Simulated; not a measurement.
**GeBr3F: one molecule under many settings**

Aim: run GeBr3F under a spread of inputs, and see what each costs and gives.

The runs use an electronic-structure code, Gaussian basis; the settings change from run to run.

### Step 1. The relaxed structure

The geometry comes from an earlier relaxation with PBE0-D4 in a triple-zeta def2 set; it is a stationary point.

SMILES `[F][Ge]([Br])([Br])[Br]`, 5 atoms, charge 0, spin multiplicity 1.

Atoms are counted from 1 here; the program's logs count them from 0.

Bond lengths: F1–Ge2 1.717 Å, Ge2–Br3 2.266 Å, Ge2–Br4 2.266 Å, Ge2–Br5 2.266 Å. Angles: F1–Ge2–Br3 107.2°, F1–Ge2–Br4 107.2°, F1–Ge2–Br5 107.2°, Br3–Ge2–Br4 111.7°, Br3–Ge2–Br5 111.7°, Br4–Ge2–Br5 111.6°.

As a file:

```xyz
5
Br3FGe
F     0.2069   -1.4709    0.9885
Ge    0.0165   -0.0627    0.0246
Br   -1.3019    1.3701    1.1847
Br   -0.9563   -0.7073   -1.9184
Br    2.0848    0.7972   -0.3210
```

### Step 2. r2SCAN50/ANO-RCC-VTZP

This run has multiplicity 3, D3(BJ) with three-body dispersion, the search for lower states set to light.

in.yaml

```yaml
crystal:
  periodic: [false, false, false]
  atoms:
    - {symbol: F, position_ang: [0.206886, -1.470929, 0.988533]}
    - {symbol: Ge, position_ang: [0.016468, -0.062701, 0.024577]}
    - {symbol: Br, position_ang: [-1.301869, 1.370105, 1.184723]}
    - {symbol: Br, position_ang: [-0.956271, -0.707322, -1.918390]}
    - {symbol: Br, position_ang: [2.084785, 0.797248, -0.321043]}
basis:
  gaussian: {orbitals: ANO-RCC-VTZP}
magnetization: {spin_polarized: true, initial_magnetization: 2}
hamiltonian: {xc: {name: r2SCAN50}, dispersion: d3bjatm}
scf: {lower_state_search: light}
output: {forces: true}
```

On the command line:

```sh
dft run in.yaml --threads 4 --pin off --events-out ev --progress --plain --max-ram 11315MiB
```

Output:

```text
Functional definition: r2SCAN50
  name "r2SCAN50"
  cite "Bursch, Neugebauer, Ehlert & Grimme, J. Chem. Phys. 156, 134105 (2022) doi:10.1063/5.0086040"
  cite "Furness, Kaplan, Ning, Perdew & Sun, J. Phys. Chem. Lett. 11, 8208 (2020) doi:10.1021/acs.jpclett.0c02405"
  cite "Furness, Kaplan, Ning, Perdew & Sun, J. Phys. Chem. Lett. 11, 9248 (2020) doi:10.1021/acs.jpclett.0c03077"
  parent r2scan
  parameter a = 0.5
  parameter k0 = 0.174
  parameter k1 = 0.065
  parameter a1 = 4.9479
  exchange = (1 - a)*r2scan_x(k0 = k0, k1 = k1, a1 = a1) + a*exact_x
  correlation = r2scan_c
1400 factors; integrals over basis functions are off by at most 5.4e-4 eV
mean field evaluation 1: about -272582.2343 eV, gradient 2.4e1 eV
mean field evaluation 2: about -272580.8024 eV, gradient 3.5e1 eV
mean field evaluation 4: about -272584.2455 eV, gradient 8.6e-1 eV
mean field evaluation 8: about -272584.3958 eV, gradient 1.1e-1 eV
mean field evaluation 16: about -272584.3960 eV, gradient 2.8e-3 eV
mean field evaluation 32: about -272584.4538 eV, gradient 8.5e-5 eV
mean field evaluation 64: about -272584.3638 eV, gradient 3.0e0 eV
mean field -272584.45380033 eV, -10017.2939127834 hartree, gradient 2.8e-7 eV, S^2 2.016651; 6 other end points of the search recorded, 0 dependent functions left out
the calculation of the forces begins
reference -272584.45381768 eV, -10017.2939134210 hartree; 74, 72 occupied and 128, 130 virtual orbitals, 1400 factors
Total energy: -272584.53884981 eV, -10017.2970382940 hartree
Relativity: scalar
Atom 0 at     0.206886    -1.470929     0.988533 Å, force     0.079081    -0.287412     0.201155 eV/Å
Atom 1 at     0.016468    -0.062701     0.024577 Å, force    -3.060898    -1.855917     0.904823 eV/Å
Atom 2 at    -1.301869     1.370105     1.184723 Å, force    -0.941918     1.065473     1.104105 eV/Å
Atom 3 at    -0.956271    -0.707322    -1.918390 Å, force    -0.648660    -0.696880    -1.529703 eV/Å
Atom 4 at     2.084785     0.797248    -0.321043 Å, force     4.572396     1.774736    -0.680380 eV/Å
Dipole moment:     0.631618     0.383525    -0.186874 e Å
```

Wall time 3.9 min (4 threads of Arm Neoverse V2, shared host); peak memory 1.5 GiB.

Largest force 4.952 eV/Å, dipole 3.66 D, ⟨S²⟩ 2.017.

### Step 3. wB97/cc-pVDZ

Set apart from the defaults: charge -1, multiplicity 2, finite nuclei.

Edit in.yaml of step 2 so:

```diff
@@ -9,6 +9,6 @@
 basis:
-  gaussian: {orbitals: ANO-RCC-VTZP}
-magnetization: {spin_polarized: true, initial_magnetization: 2}
-hamiltonian: {xc: {name: r2SCAN50}, dispersion: d3bjatm}
-scf: {lower_state_search: light}
+  gaussian: {orbitals: cc-pVDZ, nuclear_model: gaussian}
+total_charge: -1
+magnetization: {spin_polarized: true, initial_magnetization: 1}
+hamiltonian: {xc: {name: wB97}}
 output: {forces: true}
```

Same command.

Output:

```text
Functional definition: wB97
  name "wB97"
  cite "Chai & Head-Gordon, J. Chem. Phys. 128, 084106 (2008) doi:10.1063/1.2834918"
  cite "Becke, J. Chem. Phys. 107, 8554 (1997) doi:10.1063/1.475007"
  parameter omega = 0.4/bohr
  parameter cx1 = 1.13116
  parameter cx2 = -2.74915
  parameter cx3 = 12.0900
  parameter cx4 = -5.71642
  parameter css1 = -2.55352
  parameter css2 = 11.8926
  parameter css3 = -26.9452
  parameter css4 = 17.0927
  parameter cos1 = 3.99051
  parameter cos2 = -17.0066
  parameter cos3 = 1.07292
  parameter cos4 = 8.88211
  # The coefficients of nought are those of the uniform gas.
  exchange = spin_sum(e_x_unif_sr(omega)*poly(b97_u_x, 1, cx1, cx2, cx3, cx4)) + exact_x_lr(omega)
  correlation = spin_sum(e_c_pw_same_spin*poly(b97_u_same, 1, css1, css2, css3, css4))
      + integral(e_c_pw_opposite_spin*poly(b97_u_opposite, 1, cos1, cos2, cos3, cos4))
1591 factors; their error is unknown
358 factors; integrals over basis functions are off by at most 3.2e-6 eV
mean field evaluation 1: about -269389.0009 eV, gradient 1.7e1 eV
mean field evaluation 2: about -269389.6974 eV, gradient 1.5e1 eV
mean field evaluation 4: about -269390.6295 eV, gradient 8.8e-1 eV
mean field evaluation 8: about -269390.6379 eV, gradient 5.2e-2 eV
mean field evaluation 16: about -269390.5928 eV, gradient 1.5e-4 eV
mean field -269390.59275985 eV, -9899.9216844224 hartree, gradient 4.7e-5 eV, S^2 0.756927; 0 other end points of the search recorded, 0 dependent functions left out
the calculation of the forces begins
reference -269390.59275189 eV, -9899.9216841299 hartree; 74, 73 occupied and 48, 49 virtual orbitals, 1591 factors
Total energy: -269390.59275189 eV, -9899.9216841299 hartree
Atom 0 at     0.206886    -1.470929     0.988533 Å, force     0.311233    -2.302080     1.575798 eV/Å
Atom 1 at     0.016468    -0.062701     0.024577 Å, force    -0.047406     0.353312    -0.242358 eV/Å
Atom 2 at    -1.301869     1.370105     1.184723 Å, force    -2.120615     2.093114     2.065503 eV/Å
Atom 3 at    -0.956271    -0.707322    -1.918390 Å, force    -1.555832    -1.301267    -3.004322 eV/Å
Atom 4 at     2.084785     0.797248    -0.321043 Å, force     3.412620     1.156921    -0.394621 eV/Å
Dipole moment:    -0.011482     0.084880    -0.058125 e Å
```

Wall time 12 s (4 threads of Arm Neoverse V2, shared host); peak memory 0.56 GiB.

Largest force 3.626 eV/Å, ⟨S²⟩ 0.757.

### Step 4. r2SCAN/6-31G*

Options: atoms shaken by 0.08 Å, D3(BJ) dispersion.

in.yaml

```yaml
crystal:
  periodic: [false, false, false]
  atoms:
    - {symbol: F, position_ang: [0.242127, -1.589956, 1.031110]}
    - {symbol: Ge, position_ang: [0.050003, -0.096335, 0.051654]}
    - {symbol: Br, position_ang: [-1.393653, 1.376643, 1.184553]}
    - {symbol: Br, position_ang: [-0.899922, -0.734638, -1.937963]}
    - {symbol: Br, position_ang: [1.972239, 0.925255, -0.368229]}
basis:
  gaussian: {orbitals: "6-31G*"}
hamiltonian: {xc: {name: r2SCAN}, dispersion: d3bj}
output: {forces: true}
```

Same command.

Output:

```text
Warning: the engine holds no damping parameters fitted to this dispersion correction and functional, so the run takes those fitted to r2scan beside the three-body term, which d3bj leaves out (hamiltonian.dispersion, under Limitations)
Functional definition: r2SCAN
  name "r2SCAN"
  cite "Furness, Kaplan, Ning, Perdew & Sun, J. Phys. Chem. Lett. 11, 8208 (2020) doi:10.1021/acs.jpclett.0c02405"
  cite "Furness, Kaplan, Ning, Perdew & Sun, J. Phys. Chem. Lett. 11, 9248 (2020) doi:10.1021/acs.jpclett.0c03077"
  parent r2scan
  parameter k0 = 0.174
  parameter k1 = 0.065
  parameter a1 = 4.9479
  exchange = r2scan_x(k0 = k0, k1 = k1, a1 = a1)
  correlation = r2scan_c
1545 factors; their error is unknown
mean field evaluation 1: about -269341.2073 eV, gradient 3.6e1 eV
mean field evaluation 2: about -269329.5390 eV, gradient 9.3e1 eV
mean field evaluation 4: about -269343.1117 eV, gradient 5.5e0 eV
mean field evaluation 8: about -269343.1199 eV, gradient 1.9e-1 eV
mean field evaluation 16: about -269343.1200 eV, gradient 5.0e-6 eV
mean field -269343.11995253 eV, -9898.1770909317 hartree, gradient 5.4e-6 eV, S^2 0.000000; 0 other end points of the search recorded, 0 dependent functions left out
the calculation of the forces begins
reference -269343.11996347 eV, -9898.1770913336 hartree; 73, 73 occupied and 82, 82 virtual orbitals, 1545 factors
Total energy: -269343.17520724 eV, -9898.1791215047 hartree
Atom 0 at     0.242127    -1.589956     1.031110 Å, force    -0.079201     1.585126    -0.918589 eV/Å
Atom 1 at     0.050003    -0.096335     0.051654 Å, force    -1.435799    -1.253652     1.081930 eV/Å
Atom 2 at    -1.393653     1.376643     1.184553 Å, force     0.514531    -0.620555    -0.305441 eV/Å
Atom 3 at    -0.899922    -0.734638    -1.937963 Å, force     0.007808    -0.044986     0.161765 eV/Å
Atom 4 at     1.972239     0.925255    -0.368229 Å, force     0.992661     0.334067    -0.019666 eV/Å
Dipole moment:     0.114348     0.198244    -0.145797 e Å
```

Wall time 4.1 s (4 threads of Arm Neoverse V2, shared host); peak memory 0.29 GiB.

Largest force 2.192 eV/Å, dipole 1.30 D.

### Step 5. RPBE/x2c-TZVPPall

Set apart from the defaults: density fitting with cc-pVTZ-jkfit, D4 dispersion, the search for lower states set to off.

in.yaml

```yaml
crystal:
  periodic: [false, false, false]
  atoms:
    - {symbol: F, position_ang: [0.206886, -1.470929, 0.988533]}
    - {symbol: Ge, position_ang: [0.016468, -0.062701, 0.024577]}
    - {symbol: Br, position_ang: [-1.301869, 1.370105, 1.184723]}
    - {symbol: Br, position_ang: [-0.956271, -0.707322, -1.918390]}
    - {symbol: Br, position_ang: [2.084785, 0.797248, -0.321043]}
basis:
  gaussian: {orbitals: x2c-TZVPPall, fitting: {mean_field: cc-pVTZ-jkfit}}
hamiltonian: {xc: {name: RPBE}, dispersion: d4}
scf: {lower_state_search: off}
output: {forces: true}
```

The command is unchanged.

Output:

```text
Functional definition: RPBE
  name "RPBE"
  cite "Hammer, Hansen & Nørskov, Phys. Rev. B 59, 7413 (1999) doi:10.1103/PhysRevB.59.7413"
  cite "Perdew, Burke & Ernzerhof, Phys. Rev. Lett. 77, 3865 (1996) doi:10.1103/PhysRevLett.77.3865"
  parameter kappa = 0.804
  parameter beta = 0.06672455060314922
  exchange = rpbe_x(kappa = kappa, mu = beta*pi^2/3)
  correlation = pbe_c(beta = beta)
these checks for a lower state are left out or cut short: stability, starts, cluster_reference, orbital_swaps, neighbouring_geometries, increment
907 factors; integrals over basis functions are off by at most 8.4e-1 eV
mean field evaluation 1: about -272583.9908 eV, gradient 4.7e1 eV
mean field evaluation 2: about -272563.8933 eV, gradient 1.2e2 eV
mean field evaluation 4: about -272586.5734 eV, gradient 7.7e0 eV
mean field evaluation 8: about -272586.6422 eV, gradient 2.0e-1 eV
mean field evaluation 16: about -272586.6423 eV, gradient 1.3e-5 eV
mean field -272586.64229069 eV, -10017.3743383207 hartree, gradient 1.4e-6 eV, S^2 0.000000; 0 other end points of the search recorded, 0 dependent functions left out
the calculation of the forces begins
reference -272586.64232293 eV, -10017.3743395055 hartree; 73, 73 occupied and 150, 150 virtual orbitals, 907 factors
Total energy: -272587.28325997 eV, -10017.3978935073 hartree
Relativity: scalar
Atom 0 at     0.206886    -1.470929     0.988533 Å, force     0.113795    -0.841889     0.576343 eV/Å
Atom 1 at     0.016468    -0.062701     0.024577 Å, force    -0.067321     0.497706    -0.340574 eV/Å
Atom 2 at    -1.301869     1.370105     1.184723 Å, force    -0.266562     0.293028     0.231573 eV/Å
Atom 3 at    -0.956271    -0.707322    -1.918390 Å, force    -0.196751    -0.126248    -0.394867 eV/Å
Atom 4 at     2.084785     0.797248    -0.321043 Å, force     0.416839     0.177403    -0.072475 eV/Å
Dipole moment:    -0.025073     0.185234    -0.126741 e Å
Checks for a lower state left out: stability, starts, cluster_reference, orbital_swaps, neighbouring_geometries, increment
```

Run time: 2 s. Hardware: 4 threads of Arm Neoverse V2, shared host; peak memory 0.35 GiB.

Largest force 1.027 eV/Å, dipole 1.08 D.

(Continued in part 2 of 2.)
